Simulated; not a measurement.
Runs of the program on TlPt. It takes space group P6/mmm (No. 191, hexagonal). The conventional cell has a = 5.605 Å, b = 5.605 Å, c = 4.639 Å, α = 90.00°, β = 90.00°, γ = 120.00°. Tl (site symmetry mmm) is surrounded by 4 Tl at 2.80 Å and 6 Pt at 2.80 to 2.83 Å. Around Pt (site symmetry -6m2) lie 6 Tl at 2.83 Å and 3 Pt at 3.24 Å. Pt (site symmetry 6/mmm) has 6 Tl at 2.80 Å as nearest neighbours.

| potentials or basis | cutoff (eV) | gap on the mesh (eV) | pressure (GPa) | relaxed volume (Å³/atom) |
| --- | --- | --- | --- | --- |
| JTH PAW | 1800 | none | 0.0 | 25.32 |
| PseudoDojo standard (PBE files) | 1143 | none | 0.0 | (b) |
| built-in PAW earlier set | 900 | none | 0.0 | 25.35 |
| built-in PAW | 420 | none | 0.0 | 25.33 |
| built-in PAW earlier set | 570 | none | 0.0 | 25.34 |
| SPMS NC | 571 | none | 0.0 | (a) |

Alike in all rows: task relaxation of cell and atoms; level PBE; no spin polarisation; cell relaxed; k mesh 6 × 6 × 6; smearing fermi-dirac 0.05 eV.

Estimate the missing entries.

(a) 25.41; (b) 25.23.

Caveats: the volume moved by over 15 %; the plane-wave basis is chosen anew once the cell has moved, so the energies of steps on either side of that aren't comparable.

A k mesh can miss the band edges, and the runs leave out spin-orbit coupling on Pt, Tl.

A gap of «none» marks a metal or a gap under the smearing width.

The runs don't all hold the same shells in valence.

Timing: 6 timed runs behind this (PBE cell relaxation; inputs of 6 atoms) took 1.8 to 11 min of wall time each (median 4.5 min), on 2 threads of Arm Neoverse V1. Launch command: `dft run input.yaml --threads 2 --pin off --max-ram 5632MiB --backend cpu --events-out ev --progress --plain --runs-dir out`. The hosts were shared, so the times are rough. The program was a development build.
